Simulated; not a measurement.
# Ca: atomic chains

The question, for Ca: how chains of single atoms compare in energy, spacing and moment.

The COD cell was measured well above room temperature, so it is larger than a cold one.

Method: DFT PBEsol, scalar-relativistic, plane waves, PAW.

4 further runs of the same task are left out: 1 that didn't finish, 3 set aside as unsound or not needed.

### 1 The starting structure

It takes space group Im-3m (No. 229, cubic). The conventional cell has a = 4.323 Å, b = 4.323 Å, c = 4.323 Å, α = 90.00°, β = 90.00°, γ = 90.00°. Ca (site symmetry m-3m) has 8 Ca at 3.74 Å as nearest neighbours.

Coordinates:

```
Ca
1.0
    -2.16151    2.16151    2.16151
     2.16151   -2.16151    2.16151
     2.16151    2.16151   -2.16151
Ca
1
Direct
  0.00000 0.00000 0.00000
```

This cell was relaxed beforehand with the same method: volume 40.40 Å³/atom, gap on the mesh none (metal).

### 2 Next: the linear chain

A free-standing chain of the crystal's atoms, periodic along c. Atoms and period relax; energies count from the bulk, -1793.7158 eV an atom.

The cell holds 1 Ca: a = 9.000 Å, b = 9.300 Å, c = 3.369 Å, α = 90.00°, β = 90.00°, γ = 90.00°.

### 3 Relaxation

Pressure and volume refer to the whole cell with its vacuum; only the period along c may change.

Input file input.yaml:

```yaml
crystal:
  lattice:
    - [9.0, 0.0, 0.0]
    - [0.0, 9.3, 0.0]
    - [0.0, 0.0, 3.3694557355]
  atoms:
    - { symbol: Ca, position: [0.5, 0.5, 0.0], spin: 0.5 }
basis:
  ecutwfc: 420
kpoints:
  mp_grid: { grid: [1, 1, 19] }
hamiltonian:
  xc: pbesol
scf:
  occupations: { method: gaussian, width: 0.05 }
output:
  forces: true
  stress: true
  eigenvalues: true
  populations: true
  write_density: true
  write_potential: true
  elf: true
  volumetric_format: npy
magnetization:
  spin_polarized: true
relax:
  adjacent_minimum: "off"
  f_tol: 0.01
  max_steps: 45
  cell: { fix: [a, b, alpha, beta, gamma], stress_tol: 0.03 }
```

Run with:

```
> dft run input.yaml --threads 2 --pin off --max-ram 5120MiB --backend cpu --events-out ev --progress --plain --runs-dir out
```

The log of the run (excerpt; [...] marks lines left out):

```text
Warning: RAYON_NUM_THREADS=2 ignored (pool sized by the plan → 2); use --threads N
[...]
Pseudopotentials: kind: paw
Pseudopotential: Ca, paw, valence charge 10, recommended cutoff 420 eV (normal), Ca.paw
Functional definition: PBEsol
[...]
Crystal: 1 atoms, lattice volume = 282.023 Å³
Basis set: ecut = 420 eV, 5523 PW (Γ), exchange–correlation on 128×128×48 points (8 copies of the dense FFT grid, shifted against one another)
Bands: 10, of which v1, the nominal top of the filled ones, is band 5 counted from 1 (4 counted from 0)
Symmetry: 8 space group operations
Space group: Pmmm (ITA 47), of the structure as read, at distance tolerance 6.6e-5 Å
Magnetic group: BNS 47.249 (UNI 347), of the structure as read, at distance tolerance 6.6e-5 Å
k-points: 10 of 19
[...]
Starting moments: Σ|m| = 0.5 μB on 1 of 1 site
[...]
SCF iter   1: F=—  HF=-1792.049939 eV  |F-HF|=—  |Δ(HF+E_count)|=         —  Δρ=7.32e-3 (↑5.86e-3 ↓7.32e-3)  dr2=7.65e-1  dr2_m=6.12e-2  M=0.421 μB ∫|m|=0.421 μB  β_m=0.30  ethr=3.10e-3  ⟨swp⟩=8.2  Hψ=1847  notcnv=0
[...]
spin=Collinear: Resta preconditioning applied to the charge; magnetization (m = ρ↑ − ρ↓) channel mixes plain (no charge-response kernel on spin).
[...]
spin-set hold released at iteration 6 (site moments contracting): the magnetisation degrees of freedom join the quasi-Newton model from the next iteration; the mixer history was flushed
[...]
relax step   1: F+E_penalty+E_count = -1791.87697093 eV  Δ(F+E_penalty+E_count) = +0.000e0 eV  max|allowed force component| = 0.000e0 eV/Å  Δτ_max = 0.0000 Å  P = +0.349 GPa  Ω = 282.023 Å³  fix = [a, b, alpha, beta, gamma]  reactions: a -0.102, b -0.073 GPa  (16 SCF iters, dr2 threshold [...]
relax step   2: F+E_penalty+E_count = -1791.92372162 eV  Δ(F+E_penalty+E_count) = -4.675e-2 eV  max|allowed force component| = 0.000e0 eV/Å  Δτ_max = 0.0000 Å  P = +0.255 GPa  Ω = 289.280 Å³  energy of the carried Pulay correction = -6.519e-6 eV  fix = [a, b, alpha, beta, gamma]  [...]
SCF iter   1: F=—  HF=-1791.991892 eV  |F-HF|=—  |Δ(HF+E_count)|=         —  Δρ=1.05e-3 (↑1.05e-3 ↓4.75e-4)  dr2=1.32e-2  dr2_m=9.54e-4  M=0.211 μB ∫|m|=0.259 μB  β_m=0.30  ethr=1.31e-4  ⟨swp⟩=1.0  Hψ=1816  notcnv=0
[...]
spin=Collinear: LDOS preconditioning applied to the charge; magnetization (m = ρ↑ − ρ↓) channel mixes plain (no charge-response kernel on spin).
```

### 4 The log goes on: linear chain of atoms

The log, continued (excerpt; [...] marks lines left out):

```text
SCF iter   2: F=—  HF=-1791.992526 eV  |F-HF|=—  |Δ(HF+E_count)|=   6.34e-4  Δρ=7.89e-4 (↑7.89e-4 ↓3.63e-4)  dr2=9.19e-3  dr2_m=4.61e-4  M=0.211 μB ∫|m|=0.257 μB  β_m=0.65  ethr=1.31e-4  ⟨swp⟩=1.0  Hψ=200  notcnv=0
[...]
relax step   3: F+E_penalty+E_count = -1791.99194698 eV  Δ(F+E_penalty+E_count) = -6.823e-2 eV  max|allowed force component| = 0.000e0 eV/Å  Δτ_max = 0.0000 Å  P = +0.104 GPa  Ω = 303.028 Å³  energy of the carried Pulay correction = -1.836e-5 eV  fix = [a, b, alpha, beta, gamma]  [...]
relax step   6: F+E_penalty+E_count = -1792.03942602 eV  Δ(F+E_penalty+E_count) = -1.360e-4 eV  max|allowed force component| = 0.000e0 eV/Å  Δτ_max = 0.0000 Å  P = -0.067 GPa  Ω = 333.124 Å³  energy of the carried Pulay correction = -4.216e-5 eV  fix = [a, b, alpha, beta, gamma]  [...]
WARN: The output density's exchange-correlation potential varies sharply where the density is thin. Do not read a vacuum level from v_tot or v_xc, or from such a field of the output density. On a cell that repeats whose density bears no net charge and no dipole along the vacuum's axis use [...]
E sigma→0 (E₀):  -1792.041252 eV
Entropy (-TS):   -0.000012 eV (-0.012 meV/atom)
Fermi energy:    -1.196322 eV
[...]
--- Forces (eV/Å), atoms counted from 1 ---
  atom   1  Ca     0.00000000     0.00000000     0.00000000
[...]
--- Stress (GPa, compression-positive) ---
       -0.106233       0.000000       0.000000
        0.000000      -0.080344       0.000000
        0.000000       0.000000       0.013946
  P = ⅓ Tr σ = -0.0575 GPa (-0.575 kbar)
--- Band table (eV; the first three rows and the last of 20) ---
  k-point 0 ↑: bands = ["-45.3475", "-26.4065", "-26.4057", "-26.2222", "-3.5755", "-1.0187", "-0.7297", "-0.7268", "-0.6934", "-0.6608"]
[...]
--- Relaxed structure (6 steps of the walk, 6 accepted, 1 SCFs on fresh bases) ---
  F+E_penalty+E_count = -1792.04125825 eV   max|allowed force component| = 0.000e0 eV/Å   (the final SCF, on the basis selected at the relaxed cell)
  cell:  # Å, volume = 333.1241 Å³
    - [9.0, 0.0, 0.0]
    - [0.0, 9.3, 0.0]
    - [0.0, 0.0, 3.9799774015417366]
  atoms:
    - { symbol: Ca, position: [0.5, 0.5, 0.0] }
--- Löwdin populations: 1 site ---
  site symbol       q [e]    m [muB]
     0     Ca      9.7852     0.0000
  spilling = 0.021475 (of n_electrons = 10.000000)
```

Run time: 36 s. Hardware: 2 threads of Intel Xeon Platinum 8488C (Sapphire Rapids), shared host; peak memory 0.51 GiB.

Relaxation path:

```tsv
step	energy from step 1 (eV/cell)	largest force component (eV/Å)	pressure (GPa)	volume (Å³)
1	0.0000	0.0000	0.35	282.02
2	-0.0468	0.0000	0.25	289.28
3	-0.1150	0.0000	0.10	303.03
4	-0.1455	0.0000	0.02	317.13
5	-0.1623	0.0000	-0.05	331.09
6	-0.1625	0.0000	-0.07	333.12
7	-0.1643	0.0000	-0.06	333.12
```

Step 1 is the start. Step 7 repeats the geometry before on a plane-wave basis chosen anew for that cell, so the energy can jump there without any move; the table keeps such jumps.

| input's cell | before | after | change |
| --- | --- | --- | --- |
| a (Å) | 9.000 | 9.000 | +0.0 % |
| b (Å) | 9.300 | 9.300 | +0.0 % |
| c (Å) | 3.369 | 3.980 | +18.1 % |
| volume (Å³/atom) | 282.02 | 333.12 | +18.1 % |

Per atom:

```tsv
atom	Löwdin electrons
Ca1	9.79
```

The Löwdin counts miss 0.21 of the 10 electrons, which the atomic orbitals do not span, so they are no charges.

Density in a lattice plane of the grid's cell (edges 9.00 and 3.98 Å, at 0.500 of the third edge), which holds Ca.

Ten even steps from ' ' (0.00 e/Å³) to '@' (6.75 e/Å³):
```
                      --++--                    
                                                
                                                
                                                
                                                
                                                
                      --++--                    
                    ::##@@##::                  
```
Columns run along the first of these edges and rows up along the second, over one cell in 24 and 8 even steps from the bottom left corner. Atoms in the plane (fractional): Ca at (0.50, 0.00).

ELF in the same plane.

Ten even steps from '0' (0.01) to '9' (0.94):
```
000124641068986014642100
000013563102320136531000
000012578754345787521000
000012479999999997421000
000012578754345787521000
000013563102320136531000
000124641068986014642100
000135630288888203653100
```
Columns run along the first of these edges and rows up along the second, over one cell in 24 and 8 even steps from the bottom left corner. Atoms in the plane (fractional): Ca at (0.50, 0.00).

Both are smooth fields of the valence electrons: close to the nuclei they are not physical.

The highest ELF values outside the cores: 0.95 between the atoms, 2.1 Å from Ca.

### 5 Changing settings: mp_grid.grid [1, 1, 28]

Input file input.yaml:

```yaml
crystal:
  lattice:
    - [9.0, 0.0, 0.0]
    - [0.0, 9.3, 0.0]
    - [0.0, 0.0, 3.9799774015]
  atoms:
    - { symbol: Ca, position: [0.5, 0.5, 0.0], spin: 0.5 }
basis:
  ecutwfc: 420
kpoints:
  mp_grid: { grid: [1, 1, 28] }
hamiltonian:
  xc: pbesol
scf:
  occupations: { method: gaussian, width: 0.05 }
output:
  forces: true
  eigenvalues: true
  stress: true
magnetization:
  spin_polarized: true
```

Run with:

```
> dft run input.yaml --threads 2 --pin off --max-ram 5120MiB --backend cpu --events-out ev --progress --plain --runs-dir out
```

The log of the run (excerpt; [...] marks lines left out):

```text
Warning: RAYON_NUM_THREADS=2 ignored (pool sized by the plan → 2); use --threads N
[...]
[... 3 set-up lines as earlier in the session ...]
[...]
Crystal: 1 atoms, lattice volume = 333.124 Å³
Basis set: ecut = 420 eV, 6545 PW (Γ), exchange–correlation on 128×128×54 points (8 copies of the dense FFT grid, shifted against one another)
Bands: 10, of which v1, the nominal top of the filled ones, is band 5 counted from 1 (4 counted from 0)
[... 1 set-up line as earlier in the session ...]
Space group: Pmmm (ITA 47), of the structure as read, at distance tolerance 6.9e-5 Å
Magnetic group: BNS 47.249 (UNI 347), of the structure as read, at distance tolerance 6.9e-5 Å
k-points: 15 of 28
[...]
Starting moments: Σ|m| = 0.5 μB on 1 of 1 site
[...]
SCF iter   1: F=—  HF=-1792.042089 eV  |F-HF|=—  |Δ(HF+E_count)|=         —  Δρ=6.68e-3 (↑6.33e-3 ↓6.68e-3)  dr2=3.00e-1  dr2_m=1.09e-1  M=0.075 μB ∫|m|=0.077 μB  β_m=0.30  ethr=2.89e-3  ⟨swp⟩=1.0  Hψ=3476  notcnv=0
[...]
WARN: the starting moments were not kept: the SCF closed with an absolute magnetisation of 1.0e-5 μB, where they sum to 0.5 μB in size (1 site). That is at most 0.1 of that sum. Measured as dr2_m measures the in/out step, that magnetisation stands 5.3e-12 eV from none, at or under the [...]
SCF converged after 17 iterations
Magnetization: -0.0000 μB (5.0000 up, 5.0000 down)
Absolute magnetization: 0.0000 μB (∫|ρ↑−ρ↓|, with the PAW one-centre terms)
Spin contamination: 0.0000 ħ² per cell (⟨S²⟩ above its minimum at these occupations)
Per-site moments (μB) at R_I (Å): [(-8.144537206109658e-8, 1.64174067811875)]
Free energy (F): -1792.038588 eV
[...]
E sigma→0 (E₀):  -1792.038032 eV
Entropy (-TS):   -0.001111 eV (-1.111 meV/atom)
Fermi energy:    -1.137345 eV
[...]
--- Forces (eV/Å), atoms counted from 1 ---
  atom   1  Ca     0.00000000     0.00000000     0.00000000
[...]
--- Stress (GPa, compression-positive) ---
       -0.106126       0.000000       0.000000
        0.000000      -0.080231       0.000000
        0.000000       0.000000       0.025098
  P = ⅓ Tr σ = -0.0538 GPa (-0.538 kbar)
--- Band table (eV; the first three rows and the last of 30) ---
  k-point 0 ↑: bands = ["-45.3193", "-26.3792", "-26.3786", "-26.1974", "-3.5756", "-1.0102", "-0.7288", "-0.7136", "-0.6926", "-0.6465"]
[...]
```

Wall time 7 s (2 threads of Intel Xeon Platinum 8488C (Sapphire Rapids), shared host); peak memory 0.51 GiB.

```tsv
run	ending	energy change	pressure (GPa)	gap (eV)	force (eV/Å)	cycles	time
step 3	converged	0	-0.1	0.26	0.00	-	36 s
variant	converged	+2.7 meV/atom	-0.1	0.11	0.00	17	7 s
```

Changing the k-point mesh moves the energy by +2.7 meV/atom, and the gap on the mesh goes from 0.26 to 0.11 eV. The energy is not variational in the mesh, so the sign tells nothing. A gap read on a mesh depends on which points the mesh holds, and a coarse mesh shifts the density too.

Read-outs of the relaxation:

* excess energy (eV per host atom): 1.675
* period (Å): 3.980
* gap on the mesh (eV): 0.26
* Fermi level under vacuum (eV): 2.42
* moment (μB per cell): 0.00


### 6 Next: the dimerised chain

It is made as the one before and holds 2 Ca.

The cell holds 2 Ca: a = 9.000 Å, b = 9.300 Å, c = 6.739 Å, α = 90.00°, β = 90.00°, γ = 90.00°.

### 7 Relaxation

Pressure and volume refer to the whole cell with its vacuum; only the period along c may change.

Edit input.yaml of step 3 so:

```diff
@@ -4,5 +4,6 @@
     - [0.0, 9.3, 0.0]
-    - [0.0, 0.0, 3.3694557355]
+    - [0.0, 0.0, 6.7389114709]
   atoms:
     - { symbol: Ca, position: [0.5, 0.5, 0.0], spin: 0.5 }
+    - { symbol: Ca, position: [0.5, 0.5, 0.465], spin: 0.5 }
 basis:
@@ -10,3 +11,3 @@
 kpoints:
-  mp_grid: { grid: [1, 1, 19] }
+  mp_grid: { grid: [1, 1, 10] }
 hamiltonian:
```

Run with:

```
> dft run input.yaml --threads 2 --pin off --max-ram 5120MiB --backend cpu --events-out ev --progress --plain --runs-dir out
```

The log of the run (excerpt; [...] marks lines left out):

```text
Warning: RAYON_NUM_THREADS=2 ignored (pool sized by the plan → 2); use --threads N
[...]
[... 3 set-up lines as earlier in the session ...]
[...]
Crystal: 2 atoms, lattice volume = 564.047 Å³
Basis set: ecut = 420 eV, 10999 PW (Γ), exchange–correlation on 128×128×96 points (8 copies of the dense FFT grid, shifted against one another)
Bands: 15, of which v1, the nominal top of the filled ones, is band 10 counted from 1 (9 counted from 0)
[... 1 set-up line as earlier in the session ...]
Space group: Pmmm (ITA 47), of the structure as read, at distance tolerance 8.3e-5 Å
Magnetic group: BNS 47.249 (UNI 347), of the structure as read, at distance tolerance 8.3e-5 Å
k-points: 6 of 10
[...]
Starting moments: Σ|m| = 1 μB on 2 of 2 sites
[...]
at 3 of the mixer's solves, the last at iteration 12, it left a direction of its history that read negative out of its fit and stepped the other way along it
[...]
relax step   1: F+E_penalty+E_count = -3583.70441793 eV  Δ(F+E_penalty+E_count) = +0.000e0 eV  max|allowed force component| = 5.456e-1 eV/Å  Δτ_max = 0.0000 Å  P = +0.339 GPa  Ω = 564.047 Å³  fix = [a, b, alpha, beta, gamma]  reactions: a -0.108, b -0.030 GPa  (22 SCF iters, dr2 threshold [...]
relax step   2: F+E_penalty+E_count = -3583.82469959 eV  Δ(F+E_penalty+E_count) = -1.203e-1 eV  max|allowed force component| = 4.177e-1 eV/Å  Δτ_max = 0.0269 Å  P = +0.277 GPa  Ω = 578.482 Å³  energy of the carried Pulay correction = -1.506e-5 eV  fix = [a, b, alpha, beta, gamma]  [...]
spin=Collinear: LDOS preconditioning applied to the charge; magnetization (m = ρ↑ − ρ↓) channel mixes plain (no charge-response kernel on spin).
[...]
SCF iter   3: F=—  HF=-3583.973704 eV  |F-HF|=—  |Δ(HF+E_count)|=   1.42e-2  Δρ=3.39e-4 (↑3.39e-4 ↓2.18e-4)  dr2=4.55e-3  dr2_m=1.13e-4  M=0.568 μB ∫|m|=0.588 μB  β_m=0.82  ethr=1.96e-4  ⟨swp⟩=3.7  Hψ=390  notcnv=0
```

[end of part 1 of 2]
